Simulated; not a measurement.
# W: a trial structure relaxed, part 3 of 3

Where does W go from the start given, C type (P6_3/mmc, No. 194)?

DFT PBE, scalar-relativistic, plane waves, PAW. Earlier steps stand in the parts before.

## 5. The relaxation

A COD entry behind a cell of this session may itself be a prediction, so a difference from it is no test against experiment.

input.yaml reads:

```yaml
crystal:
  lattice:
    - [2.7715713813, 0.0, 0.0]
    - [-1.3857856907, 2.4002512246, 0.0]
    - [0.0, 0.0, 20.5005331684]
  atoms:
    - { symbol: W, position: [0.0, 0.0, 0.0665705891] }
    - { symbol: W, position: [0.0, 0.0, 0.5665705891] }
    - { symbol: W, position: [0.0, 0.0, 0.4334294109] }
    - { symbol: W, position: [0.0, 0.0, 0.9334294109] }
    - { symbol: W, position: [0.3333333333, 0.6666666667, 0.1844497363] }
    - { symbol: W, position: [0.6666666667, 0.3333333333, 0.6844497363] }
    - { symbol: W, position: [0.3333333333, 0.6666666667, 0.3155502637] }
    - { symbol: W, position: [0.6666666667, 0.3333333333, 0.8155502637] }
basis:
  ecutwfc: 420
kpoints:
  mp_grid: { grid: [15, 15, 2] }
hamiltonian:
  xc: pbe
scf:
  occupations: { method: gaussian, width: 0.1 }
output:
  forces: true
  stress: true
  eigenvalues: true
relax:
  adjacent_minimum: "off"
  f_tol: 0.01
  max_steps: 80
  cell: { stress_tol: 0.05 }
```

Output:

```text
Warning: RAYON_NUM_THREADS=1 ignored (pool sized by the plan → 1); use --threads N
[... 8 set-up lines as earlier in the session ...]
Crystal: 8 atoms, lattice volume = 136.379 Å³
Basis set: ecut = 420 eV, 2685 PW (Γ), exchange–correlation on 40×40×288 points (8 copies of the dense FFT grid, shifted against one another)
Bands: 68, of which v1, the nominal top of the filled ones, is band 56 counted from 1 (55 counted from 0)
[... 2 set-up lines as earlier in the session ...]
k-points: 54 of 450
[... 6 set-up lines as earlier in the session ...]
SCF iter   1: F=—  HF=-83071.157067 eV  |F-HF|=—  |Δ(HF+E_count)|=         —  Δρ=6.81e-3  dr2=7.34e-2  ethr=1.77e-3  ⟨swp⟩=4.6  Hψ=13582  notcnv=0
preconditioner: auto → Kerker (q_TF=auto, 2.640 Å⁻¹)  [metal: Δε(μ)=0.009 eV  Ē_g=4.402 eV  σ=0.100 eV  W_gap=0.05  n_scr=34 (ndim 8)  ℏωp=22.0 eV  f_vac=0.000  D(μ)=10.02/eV (n_scr^D=124)]
SCF iter   2: F=—  HF=-83071.145793 eV  |F-HF|=—  |Δ(HF+E_count)|=   1.13e-2  Δρ=3.99e-3  dr2=2.63e-2  ethr=6.55e-5  ⟨swp⟩=1.0  Hψ=4268  notcnv=0
SCF iter   3: F=—  HF=-83071.140354 eV  |F-HF|=—  |Δ(HF+E_count)|=   5.44e-3  Δρ=5.32e-4  dr2=2.50e-4  ethr=2.35e-5  ⟨swp⟩=2.1  Hψ=4750  notcnv=0
SCF iter   4: F=—  HF=-83071.140328 eV  |F-HF|=—  |Δ(HF+E_count)|=   2.59e-5  Δρ=7.74e-5  dr2=8.93e-6  ethr=2.24e-7  ⟨swp⟩=2.8  Hψ=6556  notcnv=0
SCF iter   5: F=—  HF=-83071.140366 eV  |F-HF|=—  |Δ(HF+E_count)|=   3.80e-5  Δρ=1.92e-5  dr2=4.57e-7  ethr=7.97e-9  ⟨swp⟩=2.4  Hψ=4838  notcnv=0
SCF iter   6: F=-83071.140366 eV  HF=-83071.140366 eV  |F-HF|=1.33e-8  |Δ(HF+E_count)|=   1.66e-8  Δρ=3.65e-6  dr2=2.65e-8  ethr=8.93e-11  ⟨swp⟩=8.5  Hψ=13895  notcnv=0
SCF 1 converged in 6 iterations: F = -83071.140366 eV  dr2 = 2.65e-8
relax step   1: F+E_penalty+E_count = -83071.14036627 eV  Δ(F+E_penalty+E_count) = +0.000e0 eV  max|allowed force component| = 1.318e-1 eV/Å  Δτ_max = 0.0000 Å  P = +0.093 GPa  Ω = 136.379 Å³  (6 SCF iters, dr2 threshold 1.00e-7 eV, accepted)
Crystal: 8 atoms, lattice volume = 136.427 Å³
Basis set: ecut = 420 eV, 2697 PW (Γ), exchange–correlation on 40×40×288 points (8 copies of the dense FFT grid, shifted against one another)
[... 2 set-up lines as earlier in the session ...]
iter 1 solved again at ethr=9.79e-5 eV; its pass at ethr=3.10e-3 eV (dr2=1.10e-1 eV) is discarded
SCF iter   1: F=—  HF=-83071.151879 eV  |F-HF|=—  |Δ(HF+E_count)|=         —  Δρ=4.47e-3  dr2=1.15e-1  ethr=9.79e-5  ⟨swp⟩=1.1  Hψ=15448  notcnv=0
preconditioner: auto → Kerker (q_TF=auto, 2.640 Å⁻¹)  [metal: Δε(μ)=0.006 eV  Ē_g=4.398 eV  σ=0.100 eV  W_gap=0.03  n_scr=34 (ndim 8)  ℏωp=22.0 eV  f_vac=0.000  D(μ)=9.86/eV (n_scr^D=124)]
SCF iter   2: F=—  HF=-83071.145953 eV  |F-HF|=—  |Δ(HF+E_count)|=   5.93e-3  Δρ=2.42e-3  dr2=3.54e-2  ethr=9.79e-5  ⟨swp⟩=1.0  Hψ=3672  notcnv=0
SCF iter   3: F=—  HF=-83071.143020 eV  |F-HF|=—  |Δ(HF+E_count)|=   2.93e-3  Δρ=2.44e-4  dr2=1.77e-4  ethr=3.16e-5  ⟨swp⟩=1.2  Hψ=3685  notcnv=0
SCF iter   4: F=—  HF=-83071.143012 eV  |F-HF|=—  |Δ(HF+E_count)|=   8.33e-6  Δρ=6.83e-5  dr2=8.00e-6  ethr=1.58e-7  ⟨swp⟩=2.1  Hψ=5150  notcnv=0
iter 5 did not close the SCF: its close was put off for the readings that it lacked (scf_convergence_deferred on its scf_iter line)
SCF iter   5: F=-83071.143010 eV  HF=-83071.143010 eV  |F-HF|=4.84e-8  |Δ(HF+E_count)|=   1.98e-6  Δρ=1.35e-5  dr2=2.12e-7  ethr=7.14e-9  ⟨swp⟩=2.0  Hψ=4998  notcnv=0
SCF iter   6: F=-83071.143010 eV  HF=-83071.143010 eV  |F-HF|=3.17e-9  |Δ(HF+E_count)|=   3.43e-9  Δρ=2.58e-6  dr2=8.96e-9  ethr=1.89e-10  ⟨swp⟩=4.7  Hψ=12802  notcnv=0
the search or the solves at the SCF's close seem to have found levels that the self-consistency loop had missed (the run counts 2). By its estimate they hold under 1e-12 electrons; where the run keeps them, the occupations were computed again with them
SCF 2 converged in 6 iterations: F = -83071.143010 eV  dr2 = 8.96e-9
relax step   2: F+E_penalty+E_count = -83071.14300986 eV  Δ(F+E_penalty+E_count) = -2.644e-3 eV  max|allowed force component| = 1.332e-1 eV/Å  Δτ_max = 0.0232 Å  P = -0.461 GPa  Ω = 136.427 Å³  energy of the carried Pulay correction = -1.809e-5 eV  (6 SCF iters, dr2 threshold 8.00e-7 eV, accepted)
Crystal: 8 atoms, lattice volume = 136.058 Å³
iter 1 solved again at ethr=2.45e-5 eV; its pass at ethr=3.10e-3 eV (dr2=2.75e-2 eV) is discarded
SCF iter   1: F=—  HF=-83071.147675 eV  |F-HF|=—  |Δ(HF+E_count)|=         —  Δρ=2.02e-3  dr2=2.72e-2  ethr=2.45e-5  ⟨swp⟩=1.2  Hψ=12501  notcnv=0
preconditioner: auto → Kerker (q_TF=auto, 2.641 Å⁻¹)  [metal: Δε(μ)=0.018 eV  Ē_g=4.415 eV  σ=0.100 eV  W_gap=0.10  n_scr=34 (ndim 8)  ℏωp=22.1 eV  f_vac=0.000  D(μ)=9.73/eV (n_scr^D=124)]
SCF iter   2: F=—  HF=-83071.146415 eV  |F-HF|=—  |Δ(HF+E_count)|=   1.26e-3  Δρ=1.12e-3  dr2=8.54e-3  ethr=2.43e-5  ⟨swp⟩=1.0  Hψ=3672  notcnv=0
SCF iter   3: F=—  HF=-83071.145714 eV  |F-HF|=—  |Δ(HF+E_count)|=   7.01e-4  Δρ=1.23e-4  dr2=4.66e-5  ethr=7.63e-6  ⟨swp⟩=1.5  Hψ=3712  notcnv=0
SCF iter   4: F=—  HF=-83071.145776 eV  |F-HF|=—  |Δ(HF+E_count)|=   6.24e-5  Δρ=3.80e-5  dr2=2.28e-6  ethr=4.16e-8  ⟨swp⟩=2.1  Hψ=5035  notcnv=0
iter 5 did not close the SCF: its close was put off for the readings that it lacked (scf_convergence_deferred on its scf_iter line)
SCF iter   5: F=-83071.145775 eV  HF=-83071.145775 eV  |F-HF|=6.30e-8  |Δ(HF+E_count)|=   5.23e-7  Δρ=6.76e-6  dr2=9.75e-8  ethr=2.03e-9  ⟨swp⟩=2.0  Hψ=5016  notcnv=0
SCF iter   6: F=-83071.145775 eV  HF=-83071.145775 eV  |F-HF|=1.43e-9  |Δ(HF+E_count)|=   2.23e-9  Δρ=1.65e-6  dr2=3.74e-9  ethr=8.70e-11  ⟨swp⟩=3.7  Hψ=12206  notcnv=0
SCF 3 converged in 6 iterations: F = -83071.145775 eV  dr2 = 3.74e-9
relax step   3: F+E_penalty+E_count = -83071.14577537 eV  Δ(F+E_penalty+E_count) = -2.766e-3 eV  max|allowed force component| = 2.675e-2 eV/Å  Δτ_max = 0.0107 Å  P = +0.287 GPa  Ω = 136.058 Å³  energy of the carried Pulay correction = +1.216e-4 eV  (6 SCF iters, dr2 threshold 8.00e-7 eV, accepted)
Crystal: 8 atoms, lattice volume = 136.300 Å³
iter 1 solved again at ethr=6.73e-7 eV; its pass at ethr=3.10e-3 eV (dr2=7.53e-4 eV) is discarded
SCF iter   1: F=—  HF=-83071.145976 eV  |F-HF|=—  |Δ(HF+E_count)|=         —  Δρ=4.24e-4  dr2=7.76e-4  ethr=6.73e-7  ⟨swp⟩=2.1  Hψ=15419  notcnv=0
preconditioner: auto → Kerker (q_TF=auto, 2.640 Å⁻¹)  [metal: Δε(μ)=0.009 eV  Ē_g=4.406 eV  σ=0.100 eV  W_gap=0.05  n_scr=34 (ndim 8)  ℏωp=22.0 eV  f_vac=0.000  D(μ)=9.90/eV (n_scr^D=124)]
SCF iter   2: F=—  HF=-83071.145924 eV  |F-HF|=—  |Δ(HF+E_count)|=   5.18e-5  Δρ=2.37e-4  dr2=2.53e-4  ethr=6.73e-7  ⟨swp⟩=1.0  Hψ=3672  notcnv=0
SCF iter   3: F=—  HF=-83071.145934 eV  |F-HF|=—  |Δ(HF+E_count)|=   9.31e-6  Δρ=3.23e-5  dr2=4.16e-6  ethr=2.26e-7  ⟨swp⟩=2.1  Hψ=4483  notcnv=0
iter 4 did not close the SCF: its close was put off for the readings that it lacked (scf_convergence_deferred on its scf_iter line)
SCF iter   4: F=-83071.145932 eV  HF=-83071.145932 eV  |F-HF|=1.88e-7  |Δ(HF+E_count)|=   1.39e-6  Δρ=9.83e-6  dr2=2.52e-7  ethr=3.71e-9  ⟨swp⟩=2.0  Hψ=4987  notcnv=0
iter 5 did not close the SCF: its close was put off for the readings that it lacked (scf_convergence_deferred on its scf_iter line)
SCF iter   5: F=-83071.145932 eV  HF=-83071.145932 eV  |F-HF|=2.90e-9  |Δ(HF+E_count)|=   2.49e-8  Δρ=2.05e-6  dr2=6.81e-9  ethr=2.25e-10  ⟨swp⟩=2.2  Hψ=4919  notcnv=0
SCF iter   6: F=-83071.145932 eV  HF=-83071.145932 eV  |F-HF|=1.89e-10  |Δ(HF+E_count)|=   1.70e-9  Δρ=4.56e-7  dr2=3.40e-10  ethr=6.08e-12  ⟨swp⟩=1.7  Hψ=9736  notcnv=0
SCF 4 converged in 6 iterations: F = -83071.145932 eV  dr2 = 3.40e-10
relax step   4: F+E_penalty+E_count = -83071.14593219 eV  Δ(F+E_penalty+E_count) = -1.568e-4 eV  max|allowed force component| = 4.828e-3 eV/Å  Δτ_max = 0.0017 Å  P = -0.120 GPa  Ω = 136.300 Å³  energy of the carried Pulay correction = +2.978e-5 eV  (6 SCF iters, dr2 threshold 4.92e-7 eV, accepted)
Crystal: 8 atoms, lattice volume = 136.223 Å³
iter 1 solved again at ethr=3.01e-7 eV; its pass at ethr=3.10e-3 eV (dr2=3.37e-4 eV) is discarded
SCF iter   1: F=—  HF=-83071.145988 eV  |F-HF|=—  |Δ(HF+E_count)|=         —  Δρ=2.31e-4  dr2=3.45e-4  ethr=3.01e-7  ⟨swp⟩=2.9  Hψ=15538  notcnv=0
preconditioner: auto → Kerker (q_TF=auto, 2.641 Å⁻¹)  [metal: Δε(μ)=0.007 eV  Ē_g=4.408 eV  σ=0.100 eV  W_gap=0.04  n_scr=34 (ndim 8)  ℏωp=22.0 eV  f_vac=0.000  D(μ)=9.84/eV (n_scr^D=124)]
SCF iter   2: F=—  HF=-83071.145987 eV  |F-HF|=—  |Δ(HF+E_count)|=   1.82e-6  Δρ=1.24e-4  dr2=1.02e-4  ethr=3.01e-7  ⟨swp⟩=1.0  Hψ=3672  notcnv=0
SCF iter   3: F=—  HF=-83071.145977 eV  |F-HF|=—  |Δ(HF+E_count)|=   1.00e-5  Δρ=1.24e-5  dr2=3.73e-7  ethr=9.10e-8  ⟨swp⟩=1.0  Hψ=3673  notcnv=0
SCF iter   4: F=—  HF=-83071.146008 eV  |F-HF|=—  |Δ(HF+E_count)|=   3.17e-5  Δρ=3.01e-6  dr2=1.33e-8  ethr=3.33e-10  ⟨swp⟩=2.1  Hψ=4901  notcnv=0
iter 5 did not close the SCF: its close was put off for the readings that it lacked (scf_convergence_deferred on its scf_iter line)
SCF iter   5: F=-83071.146008 eV  HF=-83071.146008 eV  |F-HF|=3.20e-10  |Δ(HF+E_count)|=   2.71e-9  Δρ=6.90e-7  dr2=6.82e-10  ethr=1.19e-11  ⟨swp⟩=2.0  Hψ=4998  notcnv=0
SCF iter   6: F=-83071.146008 eV  HF=-83071.146008 eV  |F-HF|=0.00e0  |Δ(HF+E_count)|=  1.31e-10  Δρ=1.63e-7  dr2=4.88e-11  ethr=1.00e-12  ⟨swp⟩=1.5  Hψ=9942  notcnv=0
SCF 5 converged in 6 iterations: F = -83071.146008 eV  dr2 = 4.88e-11
relax step   5: F+E_penalty+E_count = -83071.14600825 eV  Δ(F+E_penalty+E_count) = -7.606e-5 eV  max|allowed force component| = 1.949e-3 eV/Å  Δτ_max = 0.0010 Å  P = -0.004 GPa  Ω = 136.223 Å³  energy of the carried Pulay correction = +5.908e-5 eV  (6 SCF iters, dr2 threshold 7.73e-8 eV, accepted)
[... 1 set-up line as earlier in the session ...]
iter 1 solved again at ethr=6.28e-9 eV; its pass at ethr=3.10e-3 eV (dr2=7.04e-6 eV) is discarded
SCF iter   1: F=—  HF=-83071.145884 eV  |F-HF|=—  |Δ(HF+E_count)|=         —  Δρ=4.50e-5  dr2=7.82e-8  ethr=6.28e-9  ⟨swp⟩=4.1  Hψ=24990  notcnv=0
preconditioner: auto → Kerker (q_TF=auto, 2.641 Å⁻¹)  [metal: Δε(μ)=0.007 eV  Ē_g=4.409 eV  σ=0.100 eV  W_gap=0.04  n_scr=34 (ndim 8)  ℏωp=22.0 eV  f_vac=0.000  D(μ)=9.84/eV (n_scr^D=124)]
SCF iter   2: F=—  HF=-83071.145941 eV  |F-HF|=—  |Δ(HF+E_count)|=   5.61e-5  Δρ=2.29e-5  dr2=2.03e-8  ethr=6.98e-11  ⟨swp⟩=2.0  Hψ=4643  notcnv=0
iter 3 did not close the SCF: its close was put off for the readings that it lacked (scf_convergence_deferred on its scf_iter line)
SCF iter   3: F=-83071.145942 eV  HF=-83071.145942 eV  |F-HF|=5.82e-11  |Δ(HF+E_count)|=   1.23e-6  Δρ=4.33e-7  dr2=6.25e-11  ethr=1.81e-11  ⟨swp⟩=1.0  Hψ=3672  notcnv=0
iter 4 did not close the SCF: its close was put off for the readings that it lacked (scf_convergence_deferred on its scf_iter line)
SCF iter   4: F=-83071.145942 eV  HF=-83071.145942 eV  |F-HF|=2.91e-11  |Δ(HF+E_count)|=  5.82e-11  Δρ=1.52e-7  dr2=8.68e-12  ethr=1.00e-12  ⟨swp⟩=1.1  Hψ=3676  notcnv=0
iter 5 did not close the SCF: its close was put off for the readings that it lacked (scf_convergence_deferred on its scf_iter line)
SCF iter   5: F=-83071.145942 eV  HF=-83071.145942 eV  |F-HF|=1.46e-11  |Δ(HF+E_count)|=  1.46e-11  Δρ=1.52e-8  dr2=2.79e-13  ethr=1.00e-12  ⟨swp⟩=1.0  Hψ=3672  notcnv=0
iter 6 did not close the SCF: its close was put off for the readings that it lacked (scf_convergence_deferred on its scf_iter line)
SCF iter   6: F=-83071.145942 eV  HF=-83071.145942 eV  |F-HF|=0.00e0  |Δ(HF+E_count)|=  1.46e-11  Δρ=3.65e-9  dr2=1.73e-14  ethr=1.00e-12  ⟨swp⟩=1.0  Hψ=3672  notcnv=0
SCF iter   7: F=-83071.145942 eV  HF=-83071.145942 eV  |F-HF|=5.82e-11  |Δ(HF+E_count)|=  2.91e-11  Δρ=7.62e-10  dr2=6.55e-16  ethr=1.00e-12  ⟨swp⟩=2.1  Hψ=8552  notcnv=0
SCF 6 converged in 7 iterations: F = -83071.145942 eV  dr2 = 6.55e-16
relax step   6: F+E_penalty+E_count = -83071.14594173 eV  Δ(F+E_penalty+E_count) = +6.652e-5 eV  max|allowed force component| = 1.986e-3 eV/Å  Δτ_max = 0.0000 Å  P = -0.004 GPa  Ω = 136.223 Å³  stress off target by 2.08e-2 GPa  SCF on the basis re-selected at this cell (its energy is not comparable with the rows above)  (7 SCF iters)
basis re-selected at this cell: Δ(F+E_penalty+E_count) = +6.652e-5 eV, ΔP = -0.000 GPa vs the last step (what re-selecting the basis moved, of the pressure what is left beyond the Pulay correction that the steps carried, after the strain that the cell walked since its last selection, with what the two solves' SCF thresholds leave and, on support functions, any second-order correction that the steps lacked; it is no measure of the basis error at this ecutwfc). This SCF's stress stands 2.08e-2 GPa from its target on what of the cell is left free (relax.cell.stress_tol is 5.00e-2 GPa) and its largest allowed force component is 1.99e-3 eV/Å (relax.f_tol is 1.00e-2 eV/Å): within both
SCF converged after 7 iterations
Free energy (F): -83071.145942 eV
Harris-Foulkes:  -83071.145942 eV  (|F-HF|=5.82e-11)
Internal energy: -83071.096741 eV  (E = F + TS)
E sigma→0 (E₀):  -83071.121341 eV
Entropy (-TS):   -0.049201 eV (-6.150 meV/atom)
Fermi energy:    20.735829 eV
--- Per-component energies (eV) ---
  E_band       = -829.034400
  E_kinetic    = 3593.340459
  E_local      = -5405.677007  (includes V_loc(G=0)·N_el)
  E_nonlocal   = 13.431961
  E_hartree    = 1936.547106
  E_xc         = -2129.254031
  E_vxc        = -1902.352904  (∫ρ·V_xc dr)
  E_paw        = -68501.255224  (= ΣΔE_a)
  E_vpaw       = -1000.870642  (= ΣTr[D̂ρ^β])
  E_aug_tail   = -0.000478  (compensation charges beyond the density's cutoff)
  E_ewald      = -12578.229526
  E_smearing   = -0.049201  (= −TS)
  E_closure    = 0.000000  (closes the sum)
  Σ components = -83071.145942   (vs F -83071.145942, Δ=0.00e0)
--- Forces (eV/Å), atoms counted from 1 ---
  atom   1  W      0.00000000    -0.00000000     0.00198585
  atom   2  W     -0.00000000     0.00000000     0.00198585
  atom   3  W      0.00000000    -0.00000000    -0.00198585
  atom   4  W      0.00000000     0.00000000    -0.00198585
  atom   5  W      0.00000000     0.00000000     0.00132094
  atom   6  W     -0.00000000    -0.00000000     0.00132094
  atom   7  W      0.00000000     0.00000000    -0.00132094
  atom   8  W     -0.00000000    -0.00000000    -0.00132094
  max |Σ_I F_I| component: 1.73e-18 eV/Å
--- Stress (GPa, compression-positive) ---
       -0.016910      -0.000000       0.000000
       -0.000000      -0.016910       0.000000
        0.000000       0.000000       0.020842
  P = ⅓ Tr σ = -0.0043 GPa (-0.043 kbar)
--- Band table (eV; the first three rows and the last of 54) ---
  k-point 0: bands = ["-53.1550", "-53.1431", "-53.1430", "-53.1157", "-53.1122", "-53.0859", "-53.0833", "-53.0724", "-18.0407", "-17.8989", "-17.8869", "-17.5437", "-17.5053", "-17.1460", "-17.1325", "-16.9746", "-16.8124", "-16.8124", "-16.7976", "-16.7976", "-16.7976", "-16.7976", "-16.7656", "-16.7656", "-16.7566", "-16.7566", "-16.7257", "-16.7257", "-16.7230", "-16.7230", "-16.7092", "-16.7092", "11.6644", "12.1856", "12.1905", "13.2992", "13.5721", "14.5415", "14.5554", "14.9883", "17.3273", "17.6226", "17.6265", "17.6285", "19.5073", "19.5763", "19.5775", "19.9972", "20.0202", "20.0202", "20.0948", "20.0948", "20.1184", "20.1184", "20.2826", "20.2826", "20.3631", "20.3631", "20.5130", "20.5130", "20.5733", "20.5733", "20.6353", "20.6353", "22.5070", "22.5070", "22.7917", "22.7917"]
  k-point 1: bands = ["-53.1519", "-53.1519", "-53.1298", "-53.1298", "-53.0981", "-53.0981", "-53.0756", "-53.0756", "-18.0026", "-18.0026", "-17.7263", "-17.7263", "-17.3177", "-17.3177", "-17.0176", "-17.0176", "-16.8086", "-16.8086", "-16.8086", "-16.8086", "-16.7813", "-16.7813", "-16.7813", "-16.7813", "-16.7409", "-16.7409", "-16.7409", "-16.7409", "-16.7131", "-16.7131", "-16.7131", "-16.7131", "11.8006", "11.8006", "12.7599", "12.7599", "14.0680", "14.0680", "14.8699", "14.8699", "17.4406", "17.4406", "17.6566", "17.6566", "19.4968", "19.4968", "19.8370", "19.8370", "20.0429", "20.0429", "20.0429", "20.0429", "20.1993", "20.1993", "20.1993", "20.1993", "20.4463", "20.4463", "20.4463", "20.4463", "20.6118", "20.6118", "20.6118", "20.6118", "22.5866", "22.5866", "22.5866", "22.5866"]
  k-point 2: bands = ["-53.1503", "-53.1385", "-53.1384", "-53.1110", "-53.1083", "-53.0820", "-53.0793", "-53.0686", "-18.0286", "-17.8886", "-17.8766", "-17.5420", "-17.4953", "-17.1457", "-17.1323", "-16.9772", "-16.8629", "-16.8467", "-16.8464", "-16.8256", "-16.8125", "-16.8105", "-16.8104", "-16.8087", "-16.7786", "-16.7762", "-16.7734", "-16.7671", "-16.7588", "-16.7363", "-16.7337", "-16.7195", "11.8469", "12.3661", "12.3710", "13.4800", "13.7545", "14.7356", "14.7493", "15.1959", "17.3145", "17.6722", "17.6773", "17.7117", "19.3457", "19.3574", "19.5150", "19.5429", "19.8373", "19.9291", "19.9889", "20.1468", "20.1905", "20.1923", "20.2615", "20.2886", "20.3909", "20.3991", "20.4436", "20.5223", "20.5264", "20.6632", "20.7310", "20.7955", "22.3455", "22.3954", "22.7176", "22.7736"]
  k-point 53: bands = ["-53.0203", "-53.0203", "-53.0196", "-53.0196", "-52.9835", "-52.9835", "-52.9802", "-52.9802", "-17.7096", "-17.7096", "-17.7033", "-17.7033", "-17.6433", "-17.6433", "-17.6030", "-17.6030", "-17.5889", "-17.5889", "-17.5886", "-17.5886", "-17.4916", "-17.4916", "-17.4687", "-17.4687", "-17.4275", "-17.4275", "-17.4261", "-17.4261", "-17.0378", "-17.0378", "-17.0258", "-17.0258", "16.8469", "16.8469", "17.0450", "17.0450", "17.1430", "17.1430", "17.4538", "17.4538", "17.8603", "17.8603", "17.8622", "17.8622", "18.2096", "18.2096", "18.2784", "18.2784", "18.4401", "18.4401", "18.4569", "18.4569", "20.6879", "20.6879", "20.7098", "20.7098", "20.7615", "20.7615", "20.8382", "20.8382", "21.4285", "21.4285", "21.6175", "21.6175", "21.9257", "21.9257", "22.9283", "22.9283"]
--- Relaxed structure (5 steps of the walk, 5 accepted, 1 SCFs on fresh bases) ---
  F+E_penalty+E_count = -83071.14594173 eV   max|allowed force component| = 1.986e-3 eV/Å   (the final SCF, on the basis selected at the relaxed cell)
  cell:  # Å, volume = 136.2228 Å³
    - [2.7762317549061994, 2.89160361889285e-11, 0.0]
    - [-1.3881158774781417, 2.404287226527364, 0.0]
    - [0.0, 0.0, 20.408338707851144]
  atoms:
    - { symbol: W, position: [-7.162591008663569e-34, -1.9474596746774525e-34, 0.06592846147681562] }
    - { symbol: W, position: [1.2699778619256826e-33, 4.538500443609633e-34, 0.5659284614768155] }
    - { symbol: W, position: [-9.683636498128468e-34, -1.5462662652537731e-34, 0.4340715385231844] }
    - { symbol: W, position: [1.287654400347154e-33, 6.745064195270981e-34, 0.9340715385231845] }
    - { symbol: W, position: [0.3333333333333333, 0.6666666666666667, 0.18442745031963656] }
    - { symbol: W, position: [0.6666666666666667, 0.3333333333333333, 0.6844274503196365] }
    - { symbol: W, position: [0.3333333333333333, 0.6666666666666667, 0.3155725496803634] }
    - { symbol: W, position: [0.6666666666666667, 0.3333333333333333, 0.8155725496803634] }
```

Run time: 72 s. Hardware: 1 thread of an x86-64 CPU, shared host; peak memory 0.65 GiB.

The steps of the relaxation:

| step | energy from step 1 (eV/cell) | largest force component (eV/Å) | pressure (GPa) | volume (Å³) |
| --- | --- | --- | --- | --- |
| 1 | 0.0000 | 0.1318 | 0.09 | 136.38 |
| 2 | -0.0026 | 0.1332 | -0.46 | 136.43 |
| 3 | -0.0054 | 0.0268 | 0.29 | 136.06 |
| 4 | -0.0056 | 0.0048 | -0.12 | 136.30 |
| 5 | -0.0056 | 0.0019 | 0.00 | 136.22 |
| 6 | -0.0056 | 0.0020 | 0.00 | 136.22 |

Step 1 is the start. Step 6 repeats the geometry before it on a plane-wave basis chosen anew for that cell, so its energy need not be comparable with the rows above.

|  | before | after | change |
| --- | --- | --- | --- |
| a (Å) | 2.772 | 2.776 | +0.2 % |
| b (Å) | 2.772 | 2.776 | +0.2 % |
| c (Å) | 20.501 | 20.408 | -0.4 % |
| volume (Å³/atom) | 17.05 | 17.03 | -0.1 % |
| shortest distance (Å) | 2.688 | 2.676 | -0.4 % |
| space group (0.01 Å) | P6_3/mmc | P6_3/mmc | same |

Forces and stress were held to the start's 24 operations: a distortion of lower symmetry was not tested.

## 6. Results

What follows sums up all 3 parts. Changes of volume or cell count from the first structure of part 1.

| quantity | value |
| --- | --- |
| cell | a = 2.776 Å, b = 2.776 Å, c = 20.408 Å, α = 90.00°, β = 90.00°, γ = 120.00° |
| space group | P6_3/mmc (No. 194) |
| volume | 17.03 Å³/atom |
| gap on the mesh | none (metal) |

In words: The space group stayed P6_3/mmc, and from the first guess the volume went from 14.25 to 17.03 Å³/atom. The runs treat W without spin-orbit coupling.
